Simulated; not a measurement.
# H5OPSSi: one molecule under many settings, part 2 of 2

Gaussian basis; the settings change from run to run. Earlier steps stand in the parts before.

## 7. rPW86-PBE/cc-pVTZ

Set apart from the defaults: D3(BJ) dispersion, high accuracy.

Contents of in.yaml:

```yaml
crystal:
  periodic: [false, false, false]
  atoms:
    - {symbol: O, position_ang: [-0.335956, 0.478955, -1.765706]}
    - {symbol: Si, position_ang: [0.886647, 0.379423, -0.669577]}
    - {symbol: P, position_ang: [0.420003, -0.933047, 1.105954]}
    - {symbol: S, position_ang: [-1.597765, -0.271183, 1.290313]}
    - {symbol: H, position_ang: [-1.170590, 0.819437, -1.435005]}
    - {symbol: H, position_ang: [1.207233, 1.710971, -0.088849]}
    - {symbol: H, position_ang: [2.052874, -0.174084, -1.398915]}
    - {symbol: H, position_ang: [0.137443, -2.103439, 0.353244]}
    - {symbol: H, position_ang: [-1.511289, 0.046766, 2.591342]}
basis:
  gaussian: {orbitals: cc-pVTZ}
hamiltonian: {xc: {name: rPW86-PBE}, dispersion: d3bj}
accuracy: high
output: {forces: true}
```

Command:

```sh
dft run in.yaml --threads 2 --pin off --events-out ev --progress --plain --max-ram 4352MiB
```

The log of the run (excerpt; [...] marks lines left out):

```text
Functional definition: rPW86-PBE
  name "rPW86-PBE"
  cite "Murray, Lee & Langreth, J. Chem. Theory Comput. 5, 2754 (2009) doi:10.1021/ct900365q"
  cite "Perdew, Burke & Ernzerhof, Phys. Rev. Lett. 77, 3865 (1996) doi:10.1103/PhysRevLett.77.3865"
  parent pbe
[...]
3562 factors; integrals over basis functions are off by at most 3.4e-9 eV
[...]
mean field -30164.49370722 eV, -1108.5246975120 hartree, gradient 8.8e-8 eV, S^2 0.000000; 0 other end points of the search recorded, 0 dependent functions left out
[...]
reference -30164.49372102 eV, -1108.5246980193 hartree; 29, 29 occupied and 173, 173 virtual orbitals, 3562 factors
Total energy: -30164.74772636 eV, -1108.5340325433 hartree
Atom 0 at    -0.335956     0.478955    -1.765706 Å, force    -0.299804    -0.091282    -0.795956 eV/Å
Atom 1 at     0.886647     0.379423    -0.669577 Å, force     0.631893     0.071496     0.347629 eV/Å
Atom 2 at     0.420003    -0.933047     1.105954 Å, force     0.575204    -0.215267     0.365358 eV/Å
Atom 3 at    -1.597765    -0.271183     1.290313 Å, force    -0.642073     0.115511    -0.185274 eV/Å
Atom 4 at    -1.170590     0.819437    -1.435005 Å, force    -0.387011     0.153099     0.131029 eV/Å
Atom 5 at     1.207233     1.710971    -0.088849 Å, force     0.054556     0.113065     0.063608 eV/Å
Atom 6 at     2.052874    -0.174084    -1.398915 Å, force     0.094497    -0.036091    -0.081249 eV/Å
Atom 7 at     0.137443    -2.103439     0.353244 Å, force    -0.035035    -0.183116    -0.125954 eV/Å
Atom 8 at    -1.511289     0.046766     2.591342 Å, force     0.007773     0.072587     0.280808 eV/Å
Dipole moment:    -0.067336     0.076578     0.166448 e Å
```

Run time: 25 s. Hardware: 2 threads of Intel Xeon at 2.60GHz, shared host; peak memory 1.1 GiB.

Largest force 0.855 eV/Å, dipole 0.94 D.

## 8. BHLYP/6-31++G**

This run has D3(BJ) dispersion.

in.yaml, as its differences from that of step 7:

```diff
@@ -13,5 +13,4 @@
 basis:
-  gaussian: {orbitals: cc-pVTZ}
-hamiltonian: {xc: {name: rPW86-PBE}, dispersion: d3bj}
-accuracy: high
+  gaussian: {orbitals: "6-31++G**"}
+hamiltonian: {xc: {name: BHLYP}, dispersion: d3bj}
 output: {forces: true}
```

Same command.

The log of the run (excerpt; [...] marks lines left out):

```text
Functional definition: BHLYP
  name "BHLYP"
  cite "Becke, J. Chem. Phys. 98, 1372 (1993) doi:10.1063/1.464304"
  cite "Becke, Phys. Rev. A 38, 3098 (1988) doi:10.1103/PhysRevA.38.3098"
  cite "Lee, Yang & Parr, Phys. Rev. B 37, 785 (1988) doi:10.1103/PhysRevB.37.785"
[...]
1029 factors; integrals over basis functions are off by at most 1.1e-3 eV
[...]
mean field -30129.31182974 eV, -1107.2317873618 hartree, gradient 2.9e-5 eV, S^2 0.000000; 0 other end points of the search recorded, 0 dependent functions left out
[...]
reference -30129.31206629 eV, -1107.2317960550 hartree; 29, 29 occupied and 89, 89 virtual orbitals, 1029 factors
Total energy: -30129.70616367 eV, -1107.2462788666 hartree
Atom 0 at    -0.335956     0.478955    -1.765706 Å, force    -0.471685     0.122571     0.174103 eV/Å
Atom 1 at     0.886647     0.379423    -0.669577 Å, force     0.649465     0.138896     0.011422 eV/Å
Atom 2 at     0.420003    -0.933047     1.105954 Å, force     0.111888    -0.310516    -0.371065 eV/Å
Atom 3 at    -1.597765    -0.271183     1.290313 Å, force    -0.221922     0.132476     0.403529 eV/Å
Atom 4 at    -1.170590     0.819437    -1.435005 Å, force     0.215359    -0.105592    -0.210198 eV/Å
Atom 5 at     1.207233     1.710971    -0.088849 Å, force    -0.080811    -0.213035    -0.103338 eV/Å
Atom 6 at     2.052874    -0.174084    -1.398915 Å, force    -0.184407     0.088240     0.144657 eV/Å
Atom 7 at     0.137443    -2.103439     0.353244 Å, force     0.093314     0.169683     0.177569 eV/Å
Atom 8 at    -1.511289     0.046766     2.591342 Å, force    -0.111202    -0.022722    -0.226679 eV/Å
Dipole moment:     0.015304     0.081029     0.237738 e Å
```

Wall time 2.9 s (2 threads of Intel Xeon at 2.60GHz, shared host); peak memory 0.25 GiB.

Largest force 0.664 eV/Å, dipole 1.21 D.

## 9. RPBE/STO-3G

Options: coordinates scaled by 0.96, high accuracy.

Contents of in.yaml:

```yaml
crystal:
  periodic: [false, false, false]
  atoms:
    - {symbol: O, position_ang: [-0.322518, 0.459797, -1.695077]}
    - {symbol: Si, position_ang: [0.851181, 0.364246, -0.642794]}
    - {symbol: P, position_ang: [0.403203, -0.895725, 1.061716]}
    - {symbol: S, position_ang: [-1.533855, -0.260336, 1.238700]}
    - {symbol: H, position_ang: [-1.123766, 0.786659, -1.377604]}
    - {symbol: H, position_ang: [1.158944, 1.642532, -0.085295]}
    - {symbol: H, position_ang: [1.970759, -0.167120, -1.342959]}
    - {symbol: H, position_ang: [0.131945, -2.019301, 0.339114]}
    - {symbol: H, position_ang: [-1.450838, 0.044895, 2.487688]}
basis:
  gaussian: {orbitals: STO-3G}
hamiltonian: {xc: {name: RPBE}}
accuracy: high
output: {forces: true}
```

Same command.

The log of the run (excerpt; [...] marks lines left out):

```text
Functional definition: RPBE
  name "RPBE"
  cite "Hammer, Hansen & Nørskov, Phys. Rev. B 59, 7413 (1999) doi:10.1103/PhysRevB.59.7413"
  cite "Perdew, Burke & Ernzerhof, Phys. Rev. Lett. 77, 3865 (1996) doi:10.1103/PhysRevLett.77.3865"
[...]
759 factors; integrals over basis functions are off by at most 3.8e-9 eV
[...]
mean field -29781.77084083 eV, -1094.4598915912 hartree, gradient 7.5e-9 eV, S^2 0.000000; 0 other end points of the search recorded, 0 dependent functions left out
[...]
reference -29781.77084312 eV, -1094.4598916753 hartree; 29, 29 occupied and 8, 8 virtual orbitals, 759 factors
Total energy: -29781.77084312 eV, -1094.4598916753 hartree
Atom 0 at    -0.322518     0.459797    -1.695077 Å, force     1.841929    -2.037890    -6.199444 eV/Å
Atom 1 at     0.851181     0.364246    -0.642794 Å, force     2.743727    -0.024025     2.294959 eV/Å
Atom 2 at     0.403203    -0.895725     1.061716 Å, force     2.968219    -0.311400     2.254303 eV/Å
Atom 3 at    -1.533855    -0.260336     1.238700 Å, force    -3.219699     0.165909    -2.469835 eV/Å
Atom 4 at    -1.123766     0.786659    -1.377604 Å, force    -5.324319     2.259388     2.495898 eV/Å
Atom 5 at     1.158944     1.642532    -0.085295 Å, force     0.445742     0.965078     0.382452 eV/Å
Atom 6 at     1.970759    -0.167120    -1.342959 Å, force     0.775456    -0.203990    -0.574011 eV/Å
Atom 7 at     0.131945    -2.019301     0.339114 Å, force    -0.390785    -1.502179    -1.090225 eV/Å
Atom 8 at    -1.450838     0.044895     2.487688 Å, force     0.159731     0.689109     2.905904 eV/Å
Dipole moment:    -0.061019     0.091571     0.132976 e Å
```

It took 1.9 s on 2 threads of Intel Xeon at 2.60GHz, shared host.

Largest force 6.781 eV/Å, dipole 0.83 D.

## 10. HSE06/def2-SVPD

Options: atoms shaken by 0.08 Å.

Contents of in.yaml:

```yaml
crystal:
  periodic: [false, false, false]
  atoms:
    - {symbol: O, position_ang: [-0.322519, 0.413670, -1.669026]}
    - {symbol: Si, position_ang: [0.861605, 0.387323, -0.602739]}
    - {symbol: P, position_ang: [0.507739, -0.994008, 1.150727]}
    - {symbol: S, position_ang: [-1.602793, -0.349303, 1.310243]}
    - {symbol: H, position_ang: [-1.331864, 0.930646, -1.301786]}
    - {symbol: H, position_ang: [1.242739, 1.730773, -0.214454]}
    - {symbol: H, position_ang: [1.924841, -0.149305, -1.343411]}
    - {symbol: H, position_ang: [-0.088813, -1.969285, 0.552611]}
    - {symbol: H, position_ang: [-1.524670, 0.135879, 2.668642]}
basis:
  gaussian: {orbitals: def2-SVPD}
hamiltonian: {xc: {name: HSE06}}
output: {forces: true}
```

Launched as before.

The log of the run (excerpt; [...] marks lines left out):

```text
Functional definition: HSE06
  name "HSE06"
  cite "Heyd, Scuseria & Ernzerhof, J. Chem. Phys. 118, 8207 (2003) doi:10.1063/1.1564060"
  cite "Krukau, Vydrov, Izmaylov & Scuseria, J. Chem. Phys. 125, 224106 (2006) doi:10.1063/1.2404663"
  cite "Heyd & Scuseria, J. Chem. Phys. 120, 7274 (2004) doi:10.1063/1.1668634"
  cite "Ernzerhof & Perdew, J. Chem. Phys. 109, 3313 (1998) doi:10.1063/1.476928"
  cite "Perdew, Burke & Ernzerhof, Phys. Rev. Lett. 77, 3865 (1996) doi:10.1103/PhysRevLett.77.3865"
  parent pbe
[...]
  # The whole range is PBE's own exchange, as in plane waves. The composition of these papers is wPBEh.
[...]
1309 factors; integrals over basis functions are off by at most 1.0e-3 eV
174 factors; integrals over basis functions are off by at most 5.4e-7 eV
[...]
Total energy: -30106.66579021 eV, -1106.3995607591 hartree
Atom 0 at    -0.322519     0.413670    -1.669026 Å, force    -7.317642     2.638029    -0.240256 eV/Å
Atom 1 at     0.861605     0.387323    -0.602739 Å, force     0.747951    -0.215862     1.689996 eV/Å
Atom 2 at     0.507739    -0.994008     1.150727 Å, force     0.545830     3.139164     2.315252 eV/Å
Atom 3 at    -1.602793    -0.349303     1.310243 Å, force     0.435304     1.002050     2.275235 eV/Å
Atom 4 at    -1.331864     0.930646    -1.301786 Å, force     4.924032    -2.592562    -1.620565 eV/Å
Atom 5 at     1.242739     1.730773    -0.214454 Å, force     0.111255     0.731418     0.717949 eV/Å
Atom 6 at     1.924841    -0.149305    -1.343411 Å, force     1.638385    -0.855608    -0.949129 eV/Å
Atom 7 at    -0.088813    -1.969285     0.552611 Å, force    -0.874303    -3.300646    -2.362225 eV/Å
Atom 8 at    -1.524670     0.135879     2.668642 Å, force    -0.210813    -0.545984    -1.826257 eV/Å
Dipole moment:    -0.046311     0.141311     0.174229 e Å
```

Wall time 3.5 s (2 threads of Intel Xeon at 2.60GHz, shared host); peak memory 0.36 GiB.

Largest force 7.782 eV/Å, dipole 1.10 D.

## 11. All runs side by side

```
               level  charge  multiplicity               geometry  functions  energy (eV)    time
r2SCAN50/aug-cc-pVDZ       0             3                relaxed        149   -30123.528    33 s
      PBE/def2-mTZVP       0             1                relaxed        105   -30179.884   1.1 s
      PBE0-DH/STO-3G       0             1                relaxed         37   -29770.940  0.75 s
    BLYP/aug-cc-pVDZ       0             1  relaxed, point charge        149   -30131.711   2.7 s
    revPBE/def2-SVPD       0             1   shaken, point charge        138   -30112.195   1.6 s
   rPW86-PBE/cc-pVTZ       0             1                relaxed        202   -30164.748    25 s
     BHLYP/6-31++G**       0             1                relaxed        118   -30129.706   2.9 s
         RPBE/STO-3G       0             1                 scaled         37   -29781.771   1.9 s
     HSE06/def2-SVPD       0             1                 shaken        138   -30106.666   3.5 s
```

## 12. Summary of results

This closing draws on all 2 parts.

| quantity | value |
| --- | --- |
| runs | 9 |
| quickest | PBE0-DH/STO-3G, 0.75 s |
| slowest | r2SCAN50/aug-cc-pVDZ, 33 s |
| spread of total energies, same state and geometry | 408.9 eV |
| dipole, same state and geometry | 0.94 to 1.21 D |

What this shows: Run time spans a factor of 44, from PBE0-DH/STO-3G to r2SCAN50/aug-cc-pVDZ. The jobs differ in tasks and options as well as level. Total energies at one charge and spin differ by 409 eV between levels, so only differences within one level mean anything. Some of these runs are scalar-relativistic and others not, which shifts the totals of all-electron atoms past neon by eV; core potentials, where a basis has them, take the core out of the total altogether. At the PBE0-D4/def2-TZVP geometry and in the same state, runs without warnings or point charges leave forces up to 0.86 eV/Å (rPW86-PBE/cc-pVTZ), against 7.8 eV/Å where the atoms were moved.
